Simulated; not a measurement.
**HfB2: properties of a relaxed candidate**

Aim: for this structure of HfB2, repeat the electronic structure at other levels of theory.

Program: an electronic-structure code. Level of theory: DFT PBE, scalar-relativistic, plane waves, PAW, unless a step names another level. These are calculated values, not measurements.

1 further run of the same task is left out (set aside as unsound or not needed). Runs told in other sessions of the task aren't counted.

### Step 1. The starting structure

It takes space group P6/mmm (No. 191, hexagonal). The conventional cell has a = 3.146 Å, b = 3.146 Å, c = 3.485 Å, α = 90.00°, β = 90.00°, γ = 120.00°. Hf (site symmetry 6/mmm) is surrounded by 12 B at 2.52 Å. B (site symmetry -6m2) is surrounded by 3 B at 1.82 Å and 6 Hf at 2.52 Å.

Coordinates:

```
CELL_PARAMETERS angstrom
3.14599 0.00000 0.00000
-1.57299 2.72450 0.00000
0.00000 0.00000 3.48509
ATOMIC_POSITIONS crystal
Hf 0.00000 0.00000 0.00000
B 0.33333 0.66667 0.50000
B 0.66667 0.33333 0.50000
```

At a tolerance of 0.05 Å it has space group P6/mmm (No. 191); it has 9.96 Å³/atom, an uncorrected energy of -1.01 eV/atom over the elements and, on its mesh, gap none (metal).

### Step 2. Level of theory: r2SCAN

Contents of input.yaml:

```yaml
crystal:
  lattice:
    - [3.1459859042, -2.9e-09, 0.0]
    - [-1.5729929496, 2.7245037144, 0.0]
    - [0.0, 0.0, 3.4850911159]
  atoms:
    - { symbol: Hf, position: [0.0, 0.0, 0.0] }
    - { symbol: B, position: [0.3333333333, 0.6666666667, 0.5] }
    - { symbol: B, position: [0.6666666667, 0.3333333333, 0.5] }
basis:
  ecutwfc: 500
kpoints:
  mp_grid: { grid: [18, 18, 14] }
  band_path:
    path:
      - [[0.0, 0.0, 0.0], [0.5, 0.0, 0.0], [0.33333333, 0.33333333, 0.0], [0.0, 0.0, 0.0], [0.0, 0.0, 0.5], [0.5, 0.0, 0.5], [0.33333333, 0.33333333, 0.5], [0.0, 0.0, 0.5]]
      - [[0.5, 0.0, 0.5], [0.5, 0.0, 0.0]]
      - [[0.33333333, 0.33333333, 0.5], [0.33333333, 0.33333333, 0.0]]
    npoints: 14
hamiltonian:
  xc: r2scan
scf:
  occupations: { method: gaussian, width: 0.1 }
  n_extra_bands: 7
output:
  forces: true
  stress: true
  eigenvalues: true
  populations: true
  dos: { projected: true, de: 0.02, nscf_kmesh: { grid: [22, 22, 17] } }
  bader: true
```

Command:

```
> dft run input.yaml --threads 1 --pin off --max-ram 2560MiB --backend cpu --events-out ev --progress --plain --runs-dir out
```

The program printed, cut to the lines that bear on the results:

```text
Warning: RAYON_NUM_THREADS=1 ignored (pool sized by the plan → 1); use --threads N
scf.n_extra_bands = 7 over 16 filled bands (N_el = 32.0): the run solves 23 bands
[...]
Pseudopotentials: kind: paw
Pseudopotential: Hf, paw, valence charge 26, recommended cutoff 500 eV (meta_gga), Hf.paw
Pseudopotential: B, paw, valence charge 3, recommended cutoff 500 eV (meta_gga), B.paw
Functional definition: r2SCAN
[...]
Crystal: 3 atoms, lattice volume = 29.872 Å³
Basis set: ecut = 500 eV, 769 PW (Γ), exchange–correlation on 96×96×108 points (64 copies of the dense FFT grid, shifted against one another)
Bands: 23, of which v1, the nominal top of the filled ones, is band 16 counted from 1 (15 counted from 0)
Symmetry: 24 space group operations
Space group: P6/mmm (ITA 191), of the structure as read, at distance tolerance 3.1e-5 Å
k-points: 296 of 4536
[...]
SCF iter   1: F=—  HF=-16049.325426 eV  |F-HF|=—  |Δ(HF+E_count)|=         —  Δρ=8.41e-3  dr2=2.48e-2  dr2_τ=2.54e-1  ethr=1.77e-3  ⟨swp⟩=5.2  Hψ=27440  notcnv=0  defer=83
[...]
SCF iter   7: F=-16049.378389 eV  HF=-16049.378389 eV  |F-HF|=2.87e-9  |Δ(HF+E_count)|=   1.65e-7  Δρ=3.58e-6  dr2=2.35e-9  dr2_τ=1.38e-10  ethr=1.97e-10  ⟨swp⟩=2.6  Hψ=25294  notcnv=0
[...]
NSCF: frozen V_eff on 129 k-points
NSCF: frozen V_eff on 468 k-points
SCF converged after 7 iterations
Free energy (F): -16049.378389 eV
[...]
E sigma→0 (E₀):  -16049.377553 eV
Entropy (-TS):   -0.001672 eV (-0.557 meV/atom)
Fermi energy:    20.579577 eV
[...]
--- Forces (eV/Å), atoms counted from 1 ---
  atom   1  Hf    -0.00000000     0.00000000     0.00000000
  atom   2  B      0.00000000     0.00000000    -0.00000000
  atom   3  B      0.00000000    -0.00000000     0.00000000
[...]
--- Stress (GPa, compression-positive) ---
       -2.182703      -0.000000      -0.000000
       -0.000000      -2.182703      -0.000000
       -0.000000      -0.000000      -1.588347
  P = ⅓ Tr σ = -1.9846 GPa (-19.846 kbar)
--- Band table (eV; the first three rows and the last of 296) ---
  k-point 0: bands = ["-43.2107", "-11.4221", "-10.9281", "-10.9281", "5.8103", "8.3423", "8.3689", "8.3795", "8.3795", "8.3849", "8.3849", "8.4832", "17.3487", "17.3929", "17.3929", "17.4392", "24.6421", "24.6421", "25.3403", "25.3403", "25.5277", "25.6212", "25.6212"]
[...]
--- Löwdin populations: 3 sites ---
  site symbol       q [e]
     0     Hf     25.2803
     1      B      3.3445
     2      B      3.3445
  spilling = 0.000957 (of n_electrons = 32.000000)
--- Bader charges: 3 sites ---
  site symbol  charge [e]  shift [e]
     0     Hf      1.6880     0.0010
     1      B     -0.8440     0.0005
     2      B     -0.8439     0.0005
  estimated error of the sums over rays = 5.3e-4 e
```

It took 62 s on 1 thread of Arm Neoverse V1, shared host; peak memory 0.56 GiB.

Per atom:

```tsv
atom	Löwdin electrons	Bader charge (e)	Bader volume (Å³)
Hf1	25.28	+1.69	11.5
B2	3.34	-0.84	9.2
B3	3.34	-0.84	9.2
```

From bands.tsv, the levels nearest the Fermi level at the path's corners, in eV from the Fermi level:

```tsv
point	band 13	band 14	band 15	band 16	band 17	band 18	band 19	band 20
Γ	-3.23	-3.19	-3.19	-3.14	4.06	4.06	4.76	4.76
M	-9.85	-4.48	-3.77	-3.11	2.09	2.71	5.67	5.76
K	-9.05	-8.23	-2.85	-2.85	1.65	1.65	3.51	9.66
Γ	-3.23	-3.19	-3.19	-3.14	4.06	4.06	4.76	4.76
A	-8.95	-1.36	-1.36	0.20	0.20	0.93	0.93	2.25
L	-8.16	-5.38	-5.08	-3.14	3.98	4.26	6.28	7.28
H	-9.85	-6.01	-3.58	-3.58	4.64	5.57	6.99	6.99
A	-8.95	-1.36	-1.36	0.20	0.20	0.93	0.93	2.25
L	-8.16	-5.38	-5.08	-3.14	3.98	4.26	6.28	7.28
M	-9.85	-4.48	-3.77	-3.11	2.09	2.71	5.67	5.76
H	-9.85	-6.01	-3.58	-3.58	4.64	5.57	6.99	6.99
K	-9.05	-8.23	-2.85	-2.85	1.65	1.65	3.51	9.66
```

States per cell in windows of 1 eV, from dos.tsv and pdos.tsv (zero at the Fermi level):

| from | to | total | Hf 5d | B 2s | B 2p |
| --- | --- | --- | --- | --- | --- |
| -8 | -7 | 0.57 | 0.11 | 0.10 | 0.32 |
| -7 | -6 | 0.69 | 0.13 | 0.06 | 0.44 |
| -6 | -5 | 1.06 | 0.21 | 0.06 | 0.72 |
| -5 | -4 | 1.59 | 0.43 | 0.04 | 1.05 |
| -4 | -3 | 1.55 | 0.50 | 0.02 | 0.98 |
| -3 | -2 | 0.90 | 0.53 | 0.01 | 0.34 |
| -2 | -1 | 0.56 | 0.38 | 0.00 | 0.16 |
| -1 | 0 | 0.20 | 0.15 | 0.00 | 0.05 |
| 0 | 1 | 0.43 | 0.29 | 0.00 | 0.12 |
| 1 | 2 | 0.96 | 0.58 | 0.04 | 0.30 |
| 2 | 3 | 0.99 | 0.66 | 0.05 | 0.24 |
| 3 | 4 | 1.24 | 0.84 | 0.07 | 0.25 |
| 4 | 5 | 1.59 | 1.04 | 0.12 | 0.31 |

The solved bands begin to run out at 5.0 eV, so nothing above is shown.

A further 25 or so states lie below the table's range.

### Step 3. Variant: xc_grid 3

Contents of input.yaml:

```yaml
crystal:
  lattice:
    - [3.1459859042, -2.9e-09, 0.0]
    - [-1.5729929496, 2.7245037144, 0.0]
    - [0.0, 0.0, 3.4850911159]
  atoms:
    - { symbol: Hf, position: [0.0, 0.0, 0.0] }
    - { symbol: B, position: [0.3333333333, 0.6666666667, 0.5] }
    - { symbol: B, position: [0.6666666667, 0.3333333333, 0.5] }
basis:
  ecutwfc: 500
  xc_grid: 3
kpoints:
  mp_grid: { grid: [18, 18, 14] }
hamiltonian:
  xc: r2scan
scf:
  occupations: { method: gaussian, width: 0.1 }
output:
  forces: true
  eigenvalues: true
  stress: true
```

Command:

```
> dft run input.yaml --threads 1 --pin off --max-ram 2560MiB --backend cpu --events-out ev --progress --plain --runs-dir out
```

The program printed, cut to the lines that bear on the results:

```text
Warning: RAYON_NUM_THREADS=1 ignored (pool sized by the plan → 1); use --threads N
[...]
[... 4 set-up lines as earlier in the session ...]
[...]
Crystal: 3 atoms, lattice volume = 29.872 Å³
Basis set: ecut = 500 eV, 769 PW (Γ), exchange–correlation on 72×72×81 points (27 copies of the dense FFT grid, shifted against one another)
Bands: 20, of which v1, the nominal top of the filled ones, is band 16 counted from 1 (15 counted from 0)
[... 2 set-up lines as earlier in the session ...]
k-points: 296 of 4536
[...]
SCF converged after 7 iterations
Free energy (F): -16049.378381 eV
[...]
E sigma→0 (E₀):  -16049.377545 eV
Entropy (-TS):   -0.001672 eV (-0.557 meV/atom)
Fermi energy:    20.579577 eV
[...]
--- Forces (eV/Å), atoms counted from 1 ---
  atom   1  Hf    -0.00000000    -0.00000000     0.00000000
  atom   2  B     -0.00000000     0.00000000    -0.00000000
  atom   3  B      0.00000000    -0.00000000     0.00000000
[...]
--- Stress (GPa, compression-positive) ---
       -2.182625      -0.000000      -0.000000
        0.000000      -2.182625      -0.000000
       -0.000000      -0.000000      -1.588352
  P = ⅓ Tr σ = -1.9845 GPa (-19.845 kbar)
--- Band table (eV; the first three rows and the last of 296) ---
  k-point 0: bands = ["-43.2107", "-11.4221", "-10.9281", "-10.9281", "5.8103", "8.3423", "8.3689", "8.3795", "8.3795", "8.3849", "8.3849", "8.4832", "17.3487", "17.3929", "17.3929", "17.4392", "24.6421", "24.6421", "25.3403", "25.3403"]
[...]
```

It took 23 s on 1 thread of Arm Neoverse V1, shared host; peak memory 0.48 GiB.

```tsv
run	ending	energy change	pressure (GPa)	gap (eV)	force (eV/Å)	cycles	time
step 2	converged	0	-2.0	0.00	0.00	7	62 s
variant	converged	0.0 meV/atom	-2.0	0.00	0.00	7	23 s
```

Changing the numerical grids hardly moves the energy: 0.0 meV/atom.

### Step 4. The levels side by side

```tsv
level	gap (eV)	pressure (GPa)	CPU time	against the first
PBE	0.00	0.0	39 s	× 1
r2SCAN	0.00	-2.0	62 s	× 1.6
```

All at the geometry relaxed with the first.

### Step 5. Outcome

| quantity | value |
| --- | --- |
| gap (r2SCAN) | none (metal) |
| states at the Fermi level (r2SCAN) | 0.25 per eV per cell |
| Bader charges (r2SCAN) | Hf +1.69, B -0.84 e |

What this shows: All levels find a metal. At this fixed cell r2SCAN gives -2.0 GPa, so it would relax to a smaller volume. Spin-orbit coupling is left out, which matters for the bands of Hf.
